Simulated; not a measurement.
**The cluster Ca2H2O3: single points with varied inputs**

How do the results and run time of the cluster Ca2H2O3 respond when the settings are drawn wide?

Computed with an electronic-structure code, Gaussian basis. Level: the settings change from run to run.

1 further run of the same task is left out (set aside as unsound or not needed). Runs told in other sessions of the task aren't counted.

## 1. The molecule

The structure was relaxed beforehand with B3LYP-D4/def2-SVP.

7 atoms, charge 0, spin multiplicity 1.

Atoms are counted from 1 here; the program's logs count them from 0.

Bond lengths: Ca1–O3 2.032 Å, Ca1–O4 2.051 Å, Ca2–O4 2.051 Å, Ca2–O5 2.032 Å, O3–H6 0.961 Å, O5–H7 0.961 Å. Angles: O3–Ca1–O4 149.1°, O4–Ca2–O5 149.8°, Ca1–O3–H6 172.0°, Ca1–O4–Ca2 178.5°, Ca2–O5–H7 172.3°.

## 2. BLYP/cc-pVDZ

Options: charge +1, multiplicity 2, atoms shaken by 0.03 Å, a grid of angular degree 11, the search for lower states set to full.

The input, in.yaml:

```yaml
crystal:
  periodic: [false, false, false]
  atoms:
    - {symbol: Ca, position_ang: [0.527952, -1.930828, 0.227936]}
    - {symbol: Ca, position_ang: [-0.586250, 1.933724, -0.418223]}
    - {symbol: O, position_ang: [1.681123, -3.533324, -0.081945]}
    - {symbol: O, position_ang: [-0.128801, -0.008837, -0.096698]}
    - {symbol: O, position_ang: [-1.646867, 3.580290, 0.110993]}
    - {symbol: H, position_ang: [2.386940, -4.211567, -0.305660]}
    - {symbol: H, position_ang: [-2.139431, 4.339016, 0.535014]}
basis:
  gaussian: {orbitals: cc-pVDZ, final_grid: {core_spheres: 5, valence_spheres: 4, degree: 11}}
total_charge: 1
magnetization: {spin_polarized: true, initial_magnetization: 1}
hamiltonian: {xc: {name: BLYP}}
scf: {lower_state_search: full}
output: {forces: true}
```

On the command line:

```bash
$ dft run in.yaml --threads 4 --pin off --events-out ev --progress --plain --max-ram 3916MiB
```

Standard output (excerpt; [...] marks lines left out):

```text
Functional definition: BLYP
  name "BLYP"
  cite "Becke, Phys. Rev. A 38, 3098 (1988) doi:10.1103/PhysRevA.38.3098"
  cite "Lee, Yang & Parr, Phys. Rev. B 37, 785 (1988) doi:10.1103/PhysRevB.37.785"
[...]
1325 factors; their error is unknown
[...]
mean field -43047.97334024 eV, -1581.9838412894 hartree, gradient 9.0e-8 eV, S^2 0.755723; 15 other end points of the search recorded, 0 dependent functions left out
[...]
reference -43047.97381146 eV, -1581.9838586066 hartree; 33, 32 occupied and 73, 74 virtual orbitals, 1325 factors
Total energy: -43047.97381146 eV, -1581.9838586066 hartree
Atom 0 at     0.527952    -1.930828     0.227936 Å, force    -0.379758    -0.294513     0.453512 eV/Å
Atom 1 at    -0.586250     1.933724    -0.418223 Å, force    -0.026965     0.919120    -0.471961 eV/Å
Atom 2 at     1.681123    -3.533324    -0.081945 Å, force     1.443634    -1.394435    -0.446325 eV/Å
Atom 3 at    -0.128801    -0.008837    -0.096698 Å, force     0.093158    -0.333103     0.017299 eV/Å
Atom 4 at    -1.646867     3.580290     0.110993 Å, force    -0.694522     1.115958     0.638035 eV/Å
Atom 5 at     2.386940    -4.211567    -0.305660 Å, force    -0.804245     0.637460     0.230408 eV/Å
Atom 6 at    -2.139431     4.339016     0.535014 Å, force     0.368697    -0.650487    -0.420968 eV/Å
Dipole moment:     0.092842     0.065254    -0.040004 e Å
```

Run time: 25 s. Hardware: 4 threads of Arm Neoverse V2, shared host.

Largest force 2.056 eV/Å, ⟨S²⟩ 0.756.

## 3. r2SCANh/cc-pVTZ

This run has multiplicity 3, D4 dispersion.

The input, in.yaml:

```yaml
crystal:
  periodic: [false, false, false]
  atoms:
    - {symbol: Ca, position_ang: [0.439894, -1.994243, 0.281295]}
    - {symbol: Ca, position_ang: [-0.598344, 1.914402, -0.400953]}
    - {symbol: O, position_ang: [1.690266, -3.551413, -0.096607]}
    - {symbol: O, position_ang: [-0.102325, -0.048211, -0.070389]}
    - {symbol: O, position_ang: [-1.622033, 3.583026, 0.144809]}
    - {symbol: H, position_ang: [2.343768, -4.204914, -0.359400]}
    - {symbol: H, position_ang: [-2.151236, 4.301352, 0.501255]}
basis:
  gaussian: {orbitals: cc-pVTZ}
magnetization: {spin_polarized: true, initial_magnetization: 2}
hamiltonian: {xc: {name: r2SCANh}, dispersion: d4}
scf: {omitted_lower_state_checks: [starts]}
output: {forces: true}
```

The command is unchanged.

Standard output (excerpt; [...] marks lines left out):

```text
Functional definition: r2SCANh
  name "r2SCANh"
  cite "Bursch, Neugebauer, Ehlert & Grimme, J. Chem. Phys. 156, 134105 (2022) doi:10.1063/5.0086040"
  cite "Furness, Kaplan, Ning, Perdew & Sun, J. Phys. Chem. Lett. 11, 8208 (2020) doi:10.1021/acs.jpclett.0c02405"
  cite "Furness, Kaplan, Ning, Perdew & Sun, J. Phys. Chem. Lett. 11, 9248 (2020) doi:10.1021/acs.jpclett.0c03077"
  parent r2scan
[...]
1319 factors; their error is unknown
[...]
mean field -43049.52393080 eV, -1582.0408244416 hartree, gradient 1.4e-9 eV, S^2 2.005571; 0 other end points of the search recorded, 0 dependent functions left out
[...]
reference -43049.52397367 eV, -1582.0408260170 hartree; 34, 32 occupied and 170, 172 virtual orbitals, 1319 factors
Total energy: -43049.55343172 eV, -1582.0419085805 hartree
Atom 0 at     0.439894    -1.994243     0.281295 Å, force     0.717121    -2.263110     0.271449 eV/Å
Atom 1 at    -0.598344     1.914402    -0.400953 Å, force    -0.663577     2.301860    -0.246390 eV/Å
Atom 2 at     1.690266    -3.551413    -0.096607 Å, force     0.142830    -0.037496     0.009041 eV/Å
Atom 3 at    -0.102325    -0.048211    -0.070389 Å, force    -0.028748    -0.006660     0.004297 eV/Å
Atom 4 at    -1.622033     3.583026     0.144809 Å, force    -0.109246     0.048573     0.007188 eV/Å
Atom 5 at     2.343768    -4.204914    -0.359400 Å, force    -0.339182     0.324307     0.074474 eV/Å
Atom 6 at    -2.151236     4.301352     0.501255 Å, force     0.280803    -0.367473    -0.120060 eV/Å
Dipole moment:    -0.022040    -0.014405    -0.019075 e Å
Checks for a lower state left out: starts
```

It took 2.1 min on 4 threads of Arm Neoverse V2, shared host; peak memory 1.1 GiB.

Largest force 2.408 eV/Å, dipole 0.16 D, ⟨S²⟩ 2.006.

## 4. r2SCANh/6-31G*

Changes to in.yaml since step 3:

```diff
@@ -11,6 +11,4 @@
 basis:
-  gaussian: {orbitals: cc-pVTZ}
-magnetization: {spin_polarized: true, initial_magnetization: 2}
-hamiltonian: {xc: {name: r2SCANh}, dispersion: d4}
+  gaussian: {orbitals: "6-31G*"}
+hamiltonian: {xc: {name: r2SCANh}}
 scf: {omitted_lower_state_checks: [starts]}
-output: {forces: true}
```

The command is unchanged.

Standard output (excerpt; [...] marks lines left out):

```text
Functional definition: r2SCANh
  name "r2SCANh"
  cite "Bursch, Neugebauer, Ehlert & Grimme, J. Chem. Phys. 156, 134105 (2022) doi:10.1063/5.0086040"
  cite "Furness, Kaplan, Ning, Perdew & Sun, J. Phys. Chem. Lett. 11, 8208 (2020) doi:10.1021/acs.jpclett.0c02405"
  cite "Furness, Kaplan, Ning, Perdew & Sun, J. Phys. Chem. Lett. 11, 9248 (2020) doi:10.1021/acs.jpclett.0c03077"
  parent r2scan
[...]
1151 factors; integrals over basis functions are off by at most 3.8e-4 eV
[...]
mean field -43047.33921723 eV, -1581.9605376985 hartree, gradient 7.9e-6 eV, S^2 0.000000; 0 other end points of the search recorded, 0 dependent functions left out
reference -43047.33924559 eV, -1581.9605387411 hartree; 33, 33 occupied and 86, 86 virtual orbitals, 1151 factors
Total energy: -43047.33924559 eV, -1581.9605387411 hartree
Checks for a lower state left out: starts
```

Run time: 3.1 s. Hardware: 4 threads of Arm Neoverse V2, shared host.

## 5. B2GP-PLYP/STO-3G

Options: the search for lower states set to light.

Changes to in.yaml since step 4:

```diff
@@ -11,4 +11,5 @@
 basis:
-  gaussian: {orbitals: "6-31G*"}
-hamiltonian: {xc: {name: r2SCANh}}
-scf: {omitted_lower_state_checks: [starts]}
+  gaussian: {orbitals: STO-3G}
+hamiltonian: {xc: {name: B2GP-PLYP}}
+scf: {lower_state_search: light}
+output: {forces: true}
```

Launched as before.

Standard output (excerpt; [...] marks lines left out):

```text
Functional definition: B2GP-PLYP
  name "B2GP-PLYP"
  cite "Karton, Tarnopolsky, Lamère, Schatz & Martin, J. Phys. Chem. A 112, 12868 (2008) doi:10.1021/jp801805p"
  cite "Becke, Phys. Rev. A 38, 3098 (1988) doi:10.1103/PhysRevA.38.3098"
  cite "Lee, Yang & Parr, Phys. Rev. B 37, 785 (1988) doi:10.1103/PhysRevB.37.785"
[...]
582 factors; integrals over basis functions are off by at most 3.7e-4 eV
[...]
a density is far from that of the atoms, so the factors are made again for it
622 factors; integrals over basis functions are off by at most 2.2e-5 eV
[...]
mean field -42558.82302318 eV, -1564.0078986954 hartree, gradient 2.2e-6 eV, S^2 0.000000; 2 other end points of the search recorded, 0 dependent functions left out
13 core orbitals not correlated: weight in the atoms' cores, before any rotation towards them, 1.000 or more for the frozen orbitals, at most 0.000 for the correlated occupied ones
reference -42558.82315036 eV, -1564.0079033694 hartree; 20, 20 occupied and 10, 10 virtual orbitals, 622 factors
second order -8.23676380 eV of doubles, -0.00000000 eV of singles
[...]
Total energy: -42561.78838533 eV, -1564.1168737446 hartree
Atom 0 at     0.439894    -1.994243     0.281295 Å, force     0.308126    -1.596372     0.373329 eV/Å
Atom 1 at    -0.598344     1.914402    -0.400953 Å, force    -0.314164     1.561128    -0.406017 eV/Å
Atom 2 at     1.690266    -3.551413    -0.096607 Å, force    -0.914297     1.153789     0.262136 eV/Å
Atom 3 at    -0.102325    -0.048211    -0.070389 Å, force    -0.055081    -0.002731    -0.018805 eV/Å
Atom 4 at    -1.622033     3.583026     0.144809 Å, force     0.737078    -1.234000    -0.387379 eV/Å
Atom 5 at     2.343768    -4.204914    -0.359400 Å, force     1.260816    -1.576510    -0.368050 eV/Å
Atom 6 at    -2.151236     4.301352     0.501255 Å, force    -1.022479     1.694696     0.544787 eV/Å
Dipole moment:    -0.031005    -0.016452    -0.023365 e Å
```

It took 2.9 s on 4 threads of Arm Neoverse V2, shared host.

Largest force 2.053 eV/Å, dipole 0.20 D.

## 6. All runs side by side

| level | charge | multiplicity | geometry | functions | energy (eV) | time |
| --- | --- | --- | --- | --- | --- | --- |
| BLYP/cc-pVDZ | 1 | 2 | shaken | 106 | -43047.974 | 25 s |
| r2SCANh/cc-pVTZ | 0 | 3 | relaxed | 204 | -43049.553 | 2.1 min |
| r2SCANh/6-31G* | 0 | 1 | relaxed | 119 | -43047.339 | 3.1 s |
| B2GP-PLYP/STO-3G | 0 | 1 | relaxed | 43 | -42561.788 | 2.9 s |

## 7. Results

| quantity | value |
| --- | --- |
| runs | 4 |
| quickest | B2GP-PLYP/STO-3G, 2.9 s |
| slowest | r2SCANh/cc-pVTZ, 2.1 min |
| spread of total energies, same state and geometry | 485.6 eV |

In words: Run time spans a factor of 44, from B2GP-PLYP/STO-3G to r2SCANh/cc-pVTZ. The jobs differ in tasks and options as well as level. Total energies at one charge and spin differ by 486 eV between levels, so only differences within one level mean anything. At the B3LYP-D4/def2-SVP geometry and in the same state, the sound runs without point charges leave forces up to 2.05 eV/Å (B2GP-PLYP/STO-3G).
